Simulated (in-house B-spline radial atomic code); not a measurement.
**Au⁶⁺: excited configurations**

Aim: the energies of several excited configurations of Au⁶⁺ above a reference configuration, each from its own self-consistent run.

The numbers are computed with in-house B-spline radial atomic code version 1 (Dirac-Hartree-Fock, average of configuration, Fermi nucleus, basis-set limit), except any that are marked as measured or tabulated.

## 1. The atom as given

```
element       : gold (Z = 79)
charge        : +6
electrons     : 73
configuration : [Xe] 4f14 5d5
Hamiltonian   : Dirac-Coulomb
nucleus       : Fermi, rms radius 5.437 fm
```

Outer shells as boxes (Hund's rule):

[Xe] 4f14 5d5
```
[Xe] core
4f [↑↓][↑↓][↑↓][↑↓][↑↓][↑↓][↑↓]
5d [↑ ][↑ ][↑ ][↑ ][↑ ]
```

The boxes draw the filling by Hund's rule, which heavy ions in jj coupling don't follow; these runs average over all states of the configuration.

Settings of the run:

```ini
Z = 79
electrons = 73.0
configuration = [Xe] 4f14 5d5
hamiltonian = dirac
method = hf
spin_polarised = False
nucleus = fermi
rms_radius = 5.4371
mass_number = 197
atomic_mass = 196.966570103
speed_of_light = 137.035999084
```

From the earlier run of the reference: total energy -19026.632994 hartree. Levels, eight at most:

| orbital | occupation | energy (eV) | <r> (bohr) |
| --- | --- | --- | --- |
| 4d5/2 | 6 | -448.24 | 0.4622 |
| 5s1/2 | 2 | -214.36 | 0.9242 |
| 4f5/2 | 6 | -195.02 | 0.4896 |
| 4f7/2 | 8 | -191.03 | 0.4962 |
| 5p1/2 | 2 | -171.73 | 0.9859 |
| 5p3/2 | 4 | -153.47 | 1.064 |
| 5d3/2 | 2 | -95.434 | 1.280 |
| 5d5/2 | 3 | -93.217 | 1.311 |

## 2. [Kr] 4d9 4f14 5s2 5p6 5d5 7g1

Settings: those of step 1 with these lines changed.

```diff
@@ -2,3 +2,3 @@
 electrons = 73.0
-configuration = [Xe] 4f14 5d5
+configuration = [Kr] 4d9 4f14 5s2 5p6 5d5 7g1
 hamiltonian = dirac
```

Results of the run (chosen fields of its result record, rounded):

```text
{
  "status": "converged",
  "scf [iteration, energy, orbital gradient]": [
    [1, -19003.8859569, 0.854],
    [2, -19009.3975133, 0.245],
    [3, -19010.6766084, 0.0593],
    [4, -19010.7186148, 0.0205],
    [5, -19010.7236641, 0.0039],
    [6, -19010.7239006, 0.00192],
    [7, -19010.7239475, 8.4e-05],
    [8, -19010.7239477, 6.3e-06],
    [9, -19010.7239477, 1.2e-06],
    [10, -19010.7239477, 7.9e-08]
  ],
  "energy [hartree]": {"total": -19010.7239477, "kinetic": 21822.6239767, "nuclear": -47568.9642628, "coulomb": 7085.63759624, "exact_exchange": -350.021257849},
  "breit [hartree]": {"gaunt": 24.22386, "retardation": -2.567945, "frequency_dependence": -0.4665446},
  "qed [hartree]": {"self_energy": 18.07556, "uehling": -3.662374, "wichmann_kroll": 0.1600353},
  "recoil [hartree]": 0.03207725,
  "total_with_corrections [hartree]": -18974.9292741,
  "orbitals [hartree, bohr; first row names the columns]": [
    ["name", "occ", "eps", "<r>"],
    ["1s1/2", 2.0, -2990.8817, 0.016867],
    ["2s1/2", 2.0, -536.93953, 0.070419],
    ["2p1/2", 2.0, -514.03801, 0.058053],
    ["2p3/2", 4.0, -446.45764, 0.066561],
    ["3s1/2", 2.0, -132.70461, 0.18289],
    ["3p1/2", 2.0, -122.47313, 0.17345],
    ["3p3/2", 4.0, -107.34532, 0.18894],
    ["3d3/2", 4.0, -90.58278, 0.16504],
    ["3d5/2", 6.0, -87.361439, 0.16979],
    ["4s1/2", 2.0, -33.558211, 0.40574],
    ["4p1/2", 2.0, -29.129277, 0.40847],
    ["4p3/2", 4.0, -25.433811, 0.44026],
    ["4d3/2", 3.6, -18.281801, 0.44789],
    ["4d5/2", 5.4, -17.583026, 0.45847],
    ["4f5/2", 6.0, -8.2291953, 0.4806],
    ["4f7/2", 8.0, -8.0792462, 0.48666],
    ["5s1/2", 2.0, -8.6449079, 0.90805],
    ["5p1/2", 2.0, -7.0403788, 0.96409],
    ["5p3/2", 4.0, -6.3285265, 1.0373],
    ["5d3/2", 2.0, -4.105235, 1.2238],
    ["5d5/2", 3.0, -4.0124197, 1.2522],
    ["7g7/2", 0.44444, -0.50740766, 8.8577],
    ["7g9/2", 0.55556, -0.50755657, 8.8541]
  ],
  "sum_r [bohr^k]": {"-1": 602.1842, "1": 40.91207, "2": 114.9792},
  "energy_minus_base [hartree]": 15.9090463,
  "energy_minus_base_with_corrections [hartree]": 15.8965796
}
```

Wall time 3 s (1 thread, shared host).

energy_minus_base is the energy less that of the reference run.

## 3. Run with [Kr] 4d10 4f14 5s2 5p5 5d5 6s1

Settings: those of step 2 with these lines changed.

```diff
@@ -2,3 +2,3 @@
 electrons = 73.0
-configuration = [Kr] 4d9 4f14 5s2 5p6 5d5 7g1
+configuration = [Kr] 4d10 4f14 5s2 5p5 5d5 6s1
 hamiltonian = dirac
```

Main fields:

```text
{
  "status": "converged",
  "scf [iteration, energy, orbital gradient]": [
    [1, -19018.6613899, 0.859],
    [2, -19022.7916986, 0.208],
    [3, -19023.5450043, 0.0501],
    [4, -19023.5742271, 0.0166],
    [5, -19023.5787312, 0.00372],
    [6, -19023.5789336, 0.000879],
    [7, -19023.5789435, 0.000214],
    [8, -19023.5789441, 7.85e-06],
    [9, -19023.5789441, 1.56e-06],
    [10, -19023.5789441, 7.82e-08]
  ],
  "energy [hartree]": {"total": -19023.5789441, "kinetic": 21834.8306722, "nuclear": -47651.9529593, "coulomb": 7145.7330422, "exact_exchange": -352.189699157},
  "breit [hartree]": {"gaunt": 24.2335, "retardation": -2.569173, "frequency_dependence": -0.4657734},
  "qed [hartree]": {"self_energy": 18.07477, "uehling": -3.662407, "wichmann_kroll": 0.1600348},
  "recoil [hartree]": 0.03205786,
  "total_with_corrections [hartree]": -18987.7759381,
  "orbitals [hartree, bohr; first row names the columns]": [
    ["name", "occ", "eps", "<r>"],
    ["1s1/2", 2.0, -2989.8155, 0.016867],
    ["2s1/2", 2.0, -535.86778, 0.070422],
    ["2p1/2", 2.0, -512.95949, 0.058057],
    ["2p3/2", 4.0, -445.38347, 0.066567],
    ["3s1/2", 2.0, -131.73517, 0.18294],
    ["3p1/2", 2.0, -121.49288, 0.17351],
    ["3p3/2", 4.0, -106.37499, 0.18902],
    ["3d3/2", 4.0, -89.604171, 0.16493],
    ["3d5/2", 6.0, -86.385704, 0.16967],
    ["4s1/2", 2.0, -32.762164, 0.40678],
    ["4p1/2", 2.0, -28.353239, 0.41011],
    ["4p3/2", 4.0, -24.683375, 0.44236],
    ["4d3/2", 4.0, -17.476844, 0.45095],
    ["4d5/2", 6.0, -16.784496, 0.46184],
    ["4f5/2", 6.0, -7.4758131, 0.4882],
    ["4f7/2", 8.0, -7.3293942, 0.49469],
    ["5s1/2", 2.0, -8.0729042, 0.91694],
    ["5p1/2", 1.6667, -6.5437815, 0.97733],
    ["5p3/2", 3.3333, -5.8632222, 1.0533],
    ["5d3/2", 2.0, -3.6724222, 1.2576],
    ["5d5/2", 3.0, -3.585605, 1.2873],
    ["6s1/2", 1.0, -2.762628, 1.9864]
  ],
  "sum_r [bohr^k]": {"-1": 603.2347, "1": 33.90564, "2": 30.21242},
  "energy_minus_base [hartree]": 3.05404997,
  "energy_minus_base_with_corrections [hartree]": 3.04991561
}
```

Run time: 2.3 s. Hardware: 1 thread, shared host.

## 4. Configuration [Kr] 4d9 4f14 5s2 5p6 5d5 9g1

Settings: those of step 3 with these lines changed.

```diff
@@ -2,3 +2,3 @@
 electrons = 73.0
-configuration = [Kr] 4d10 4f14 5s2 5p5 5d5 6s1
+configuration = [Kr] 4d9 4f14 5s2 5p6 5d5 9g1
 hamiltonian = dirac
```

Main fields:

```text
{
  "status": "converged",
  "scf [iteration, energy, orbital gradient]": [
    [1, -19003.6800526, 0.854],
    [2, -19009.2057181, 0.245],
    [3, -19010.476334, 0.0594],
    [4, -19010.5179203, 0.0205],
    [5, -19010.5229119, 0.00392],
    [6, -19010.5231461, 0.00193],
    [7, -19010.5231934, 8.41e-05],
    [8, -19010.5231936, 6.26e-06],
    [9, -19010.5231936, 1.22e-06],
    [10, -19010.5231936, 7.68e-08]
  ],
  "energy [hartree]": {"total": -19010.5231936, "kinetic": 21822.4235302, "nuclear": -47564.332155, "coulomb": 7081.40612939, "exact_exchange": -350.020698172},
  "breit [hartree]": {"gaunt": 24.22387, "retardation": -2.567947, "frequency_dependence": -0.4665447},
  "qed [hartree]": {"self_energy": 18.07556, "uehling": -3.662373, "wichmann_kroll": 0.1600353},
  "recoil [hartree]": 0.03207668,
  "total_with_corrections [hartree]": -18974.7285108,
  "orbitals [hartree, bohr; first row names the columns]": [
    ["name", "occ", "eps", "<r>"],
    ["1s1/2", 2.0, -2990.9403, 0.016867],
    ["2s1/2", 2.0, -536.99819, 0.070419],
    ["2p1/2", 2.0, -514.09667, 0.058053],
    ["2p3/2", 4.0, -446.5163, 0.066561],
    ["3s1/2", 2.0, -132.76333, 0.18289],
    ["3p1/2", 2.0, -122.53184, 0.17345],
    ["3p3/2", 4.0, -107.40404, 0.18894],
    ["3d3/2", 4.0, -90.641491, 0.16504],
    ["3d5/2", 6.0, -87.420152, 0.16979],
    ["4s1/2", 2.0, -33.617004, 0.40574],
    ["4p1/2", 2.0, -29.18807, 0.40847],
    ["4p3/2", 4.0, -25.492614, 0.44026],
    ["4d3/2", 3.6, -18.340605, 0.44789],
    ["4d5/2", 5.4, -17.641835, 0.45847],
    ["4f5/2", 6.0, -8.2879975, 0.4806],
    ["4f7/2", 8.0, -8.1380503, 0.48666],
    ["5s1/2", 2.0, -8.7038457, 0.90804],
    ["5p1/2", 2.0, -7.0992971, 0.96407],
    ["5p3/2", 4.0, -6.3874217, 1.0373],
    ["5d3/2", 2.0, -4.1639215, 1.2235],
    ["5d5/2", 3.0, -4.0710691, 1.2519],
    ["9g7/2", 0.44444, -0.30668754, 15.636],
    ["9g9/2", 0.55556, -0.30676353, 15.631]
  ],
  "sum_r [bohr^k]": {"-1": 602.1256, "1": 47.68807, "2": 302.2197},
  "energy_minus_base [hartree]": 16.1098004,
  "energy_minus_base_with_corrections [hartree]": 16.0973429
}
```

Wall time 3.3 s (1 thread, shared host).

## 5. Configuration [Xe] 4f13 5d5 7d1

Settings: those of step 4 with these lines changed.

```diff
@@ -2,3 +2,3 @@
 electrons = 73.0
-configuration = [Kr] 4d9 4f14 5s2 5p6 5d5 9g1
+configuration = [Xe] 4f13 5d5 7d1
 hamiltonian = dirac
```

Main fields:

```text
{
  "status": "converged",
  "scf [iteration, energy, orbital gradient]": [
    [1, -19014.2113965, 0.858],
    [2, -19019.7090788, 0.229],
    [3, -19020.8390974, 0.0594],
    [4, -19020.8781552, 0.021],
    [5, -19020.8828048, 0.00374],
    [6, -19020.8830228, 0.00194],
    [7, -19020.8830733, 6.39e-05],
    [8, -19020.8830734, 6.59e-06],
    [9, -19020.8830734, 8.62e-07],
    [10, -19020.8830734, 6.13e-08]
  ],
  "energy [hartree]": {"total": -19020.8830734, "kinetic": 21833.373303, "nuclear": -47601.8694042, "coulomb": 7098.64827263, "exact_exchange": -351.035244841},
  "breit [hartree]": {"gaunt": 24.25051, "retardation": -2.572186, "frequency_dependence": -0.4665472},
  "qed [hartree]": {"self_energy": 18.0751, "uehling": -3.66217, "wichmann_kroll": 0.1600265},
  "recoil [hartree]": 0.03207038,
  "total_with_corrections [hartree]": -18985.0662723,
  "orbitals [hartree, bohr; first row names the columns]": [
    ["name", "occ", "eps", "<r>"],
    ["1s1/2", 2.0, -2990.4582, 0.016867],
    ["2s1/2", 2.0, -536.58186, 0.070427],
    ["2p1/2", 2.0, -513.66182, 0.058061],
    ["2p3/2", 4.0, -446.0964, 0.066572],
    ["3s1/2", 2.0, -132.52706, 0.18295],
    ["3p1/2", 2.0, -122.2831, 0.1735],
    ["3p3/2", 4.0, -107.1675, 0.18901],
    ["3d3/2", 4.0, -90.382638, 0.16492],
    ["3d5/2", 6.0, -87.166439, 0.16966],
    ["4s1/2", 2.0, -33.461043, 0.40581],
    ["4p1/2", 2.0, -29.048565, 0.40854],
    ["4p3/2", 4.0, -25.352036, 0.44029],
    ["4d3/2", 4.0, -18.116019, 0.44863],
    ["4d5/2", 6.0, -17.416044, 0.45928],
    ["5s1/2", 2.0, -8.5363484, 0.90882],
    ["5p1/2", 2.0, -6.9336515, 0.96507],
    ["5p3/2", 4.0, -6.2240921, 1.0385],
    ["4f5/2", 5.5714, -8.1362653, 0.48061],
    ["4f7/2", 7.4286, -7.9864888, 0.4867],
    ["5d3/2", 2.0, -4.0063786, 1.2246],
    ["5d5/2", 3.0, -3.9141296, 1.253],
    ["7d3/2", 0.4, -1.02894, 4.7794],
    ["7d5/2", 0.6, -1.0192058, 4.8288]
  ],
  "sum_r [bohr^k]": {"-1": 602.6007, "1": 36.85576, "2": 51.59633},
  "energy_minus_base [hartree]": 5.7499206,
  "energy_minus_base_with_corrections [hartree]": 5.75958144
}
```

It took 2.6 s on 1 thread, shared host.

## 6. Configuration [Kr] 4d10 4f14 5s2 5p5 5d5 5f1

Settings: those of step 5 with these lines changed.

```diff
@@ -2,3 +2,3 @@
 electrons = 73.0
-configuration = [Xe] 4f13 5d5 7d1
+configuration = [Kr] 4d10 4f14 5s2 5p5 5d5 5f1
 hamiltonian = dirac
```

Main fields:

```text
{
  "status": "converged",
  "scf [iteration, energy, orbital gradient]": [
    [1, -19017.3567891, 0.858],
    [2, -19021.5703232, 0.182],
    [3, -19022.4697395, 0.042],
    [4, -19022.503894, 0.0141],
    [5, -19022.509463, 0.00314],
    [6, -19022.5097232, 0.000529],
    [7, -19022.5097265, 0.000314],
    [8, -19022.5097278, 1.17e-05],
    [9, -19022.5097278, 1.69e-06],
    [10, -19022.5097278, 6.26e-08]
  ],
  "energy [hartree]": {"total": -19022.5097278, "kinetic": 21833.1766361, "nuclear": -47646.8915917, "coulomb": 7143.37906896, "exact_exchange": -352.173841216},
  "breit [hartree]": {"gaunt": 24.23089, "retardation": -2.568904, "frequency_dependence": -0.4658254},
  "qed [hartree]": {"self_energy": 18.07196, "uehling": -3.661856, "wichmann_kroll": 0.1600116},
  "recoil [hartree]": 0.03205535,
  "total_with_corrections [hartree]": -18986.7113951,
  "orbitals [hartree, bohr; first row names the columns]": [
    ["name", "occ", "eps", "<r>"],
    ["1s1/2", 2.0, -2989.8653, 0.016867],
    ["2s1/2", 2.0, -535.90645, 0.070422],
    ["2p1/2", 2.0, -513.0014, 0.058057],
    ["2p3/2", 4.0, -445.42419, 0.066566],
    ["3s1/2", 2.0, -131.76546, 0.18294],
    ["3p1/2", 2.0, -121.52574, 0.17351],
    ["3p3/2", 4.0, -106.40754, 0.18902],
    ["3d3/2", 4.0, -89.638199, 0.16493],
    ["3d5/2", 6.0, -86.419576, 0.16967],
    ["4s1/2", 2.0, -32.790603, 0.40684],
    ["4p1/2", 2.0, -28.385326, 0.4101],
    ["4p3/2", 4.0, -24.715514, 0.44233],
    ["4d3/2", 4.0, -17.509881, 0.45091],
    ["4d5/2", 6.0, -16.817499, 0.46179],
    ["4f5/2", 6.0, -7.5092152, 0.48803],
    ["4f7/2", 8.0, -7.3628116, 0.4945],
    ["5s1/2", 2.0, -8.0880246, 0.91758],
    ["5p1/2", 1.6667, -6.5676215, 0.97662],
    ["5p3/2", 3.3333, -5.8860406, 1.0517],
    ["5d3/2", 2.0, -3.6982114, 1.2554],
    ["5d5/2", 3.0, -3.6108299, 1.2848],
    ["5f5/2", 0.42857, -1.6926214, 2.171],
    ["5f7/2", 0.57143, -1.6901731, 2.1803]
  ],
  "sum_r [bohr^k]": {"-1": 603.1706, "1": 34.07538, "2": 31.17286},
  "energy_minus_base [hartree]": 4.12326618,
  "energy_minus_base_with_corrections [hartree]": 4.11445864
}
```

Wall time 2.5 s (1 thread, shared host).

## 7. Run with [Kr] 4d9 4f14 5s2 5p6 5d5 9f1

Settings: those of step 6 with these lines changed.

```diff
@@ -2,3 +2,3 @@
 electrons = 73.0
-configuration = [Kr] 4d10 4f14 5s2 5p5 5d5 5f1
+configuration = [Kr] 4d9 4f14 5s2 5p6 5d5 9f1
 hamiltonian = dirac
```

Main fields:

```text
{
  "status": "converged",
  "scf [iteration, energy, orbital gradient]": [
    [1, -19003.7821894, 0.854],
    [2, -19009.2892703, 0.247],
    [3, -19010.571758, 0.0591],
    [4, -19010.6121109, 0.0204],
    [5, -19010.6170451, 0.00388],
    [6, -19010.6172664, 0.00184],
    [7, -19010.6173099, 8.68e-05],
    [8, -19010.6173101, 6.31e-06],
    [9, -19010.6173101, 1.13e-06],
    [10, -19010.6173101, 6.95e-08]
  ],
  "energy [hartree]": {"total": -19010.6173101, "kinetic": 21822.5116465, "nuclear": -47566.204239, "coulomb": 7083.10246041, "exact_exchange": -350.027177978},
  "breit [hartree]": {"gaunt": 24.22382, "retardation": -2.56794, "frequency_dependence": -0.4665428},
  "qed [hartree]": {"self_energy": 18.07555, "uehling": -3.662371, "wichmann_kroll": 0.1600353},
  "recoil [hartree]": 0.03207681,
  "total_with_corrections [hartree]": -18974.8226828,
  "orbitals [hartree, bohr; first row names the columns]": [
    ["name", "occ", "eps", "<r>"],
    ["1s1/2", 2.0, -2990.9165, 0.016867],
    ["2s1/2", 2.0, -536.97412, 0.070419],
    ["2p1/2", 2.0, -514.07266, 0.058053],
    ["2p3/2", 4.0, -446.49225, 0.066561],
    ["3s1/2", 2.0, -132.73902, 0.18289],
    ["3p1/2", 2.0, -122.50755, 0.17345],
    ["3p3/2", 4.0, -107.37976, 0.18894],
    ["3d3/2", 4.0, -90.617236, 0.16504],
    ["3d5/2", 6.0, -87.395894, 0.16979],
    ["4s1/2", 2.0, -33.593234, 0.40574],
    ["4p1/2", 2.0, -29.16432, 0.40847],
    ["4p3/2", 4.0, -25.468953, 0.44026],
    ["4d3/2", 3.6, -18.316983, 0.4479],
    ["4d5/2", 5.4, -17.618237, 0.45847],
    ["4f5/2", 6.0, -8.2645071, 0.48062],
    ["4f7/2", 8.0, -8.1145743, 0.48668],
    ["5s1/2", 2.0, -8.6814043, 0.90814],
    ["5p1/2", 2.0, -7.0771374, 0.96421],
    ["5p3/2", 4.0, -6.3655371, 1.0375],
    ["5d3/2", 2.0, -4.1427992, 1.2239],
    ["5d5/2", 3.0, -4.0500276, 1.2523],
    ["9f5/2", 0.42857, -0.4012281, 12.242],
    ["9f7/2", 0.57143, -0.40058589, 12.264]
  ],
  "sum_r [bohr^k]": {"-1": 602.1493, "1": 44.31282, "2": 194.8576},
  "energy_minus_base [hartree]": 16.0156839,
  "energy_minus_base_with_corrections [hartree]": 16.0031709
}
```

Run time: 2.9 s. Hardware: 1 thread, shared host.

## 8. All configurations in order

| net move | configuration | energy above the reference (eV) | with Breit, QED, recoil (eV) | largest <r> (bohr) |
| --- | --- | --- | --- | --- |
| 5p → 6s | [Kr] 4d10 4f14 5s2 5p5 5d5 6s1 | 83.105 | 82.992 | 1.99 |
| 5p → 5f | [Kr] 4d10 4f14 5s2 5p5 5d5 5f1 | 112.20 | 111.96 | 2.18 |
| 4f → 7d | [Xe] 4f13 5d5 7d1 | 156.46 | 156.73 | 4.83 |
| 4d → 7g | [Kr] 4d9 4f14 5s2 5p6 5d5 7g1 | 432.91 | 432.57 | 8.86 |
| 4d → 9f | [Kr] 4d9 4f14 5s2 5p6 5d5 9f1 | 435.81 | 435.47 | 12.3 |
| 4d → 9g | [Kr] 4d9 4f14 5s2 5p6 5d5 9g1 | 438.37 | 438.03 | 15.6 |

Quantum defects of the promoted electron, δ = n − ζ/√(−2ε) with ζ = 7 and ε its orbital energy in hartree:

| promotion | δ |
| --- | --- |
| 5p → 6s | 3.022 |
| 4f → 7d | 2.106 |
| 4d → 7g | 0.052 |
| 4d → 9f | 1.182 |
| 4d → 9g | 0.063 |

At the bottom stands 5p → 6s (83.105 eV), at the top 4d → 9g (438.37 eV). 5 of them lie more than 2 % above the ionisation threshold that Koopmans' theorem gives (93.217 eV), where such states can decay by emitting an electron. Of those tabulated, the defect is largest for 6s (3.02) and least for 7g (0.05): low angular momentum penetrates the core, high angular momentum stays outside it. Two partly filled shells share a symmetry and can mix in the average, which may lower the energy, for: 4f → 7d; 4d → 7g; 4d → 9f; 4d → 9g. These are averages over configurations, without correlation, not spectroscopic levels.
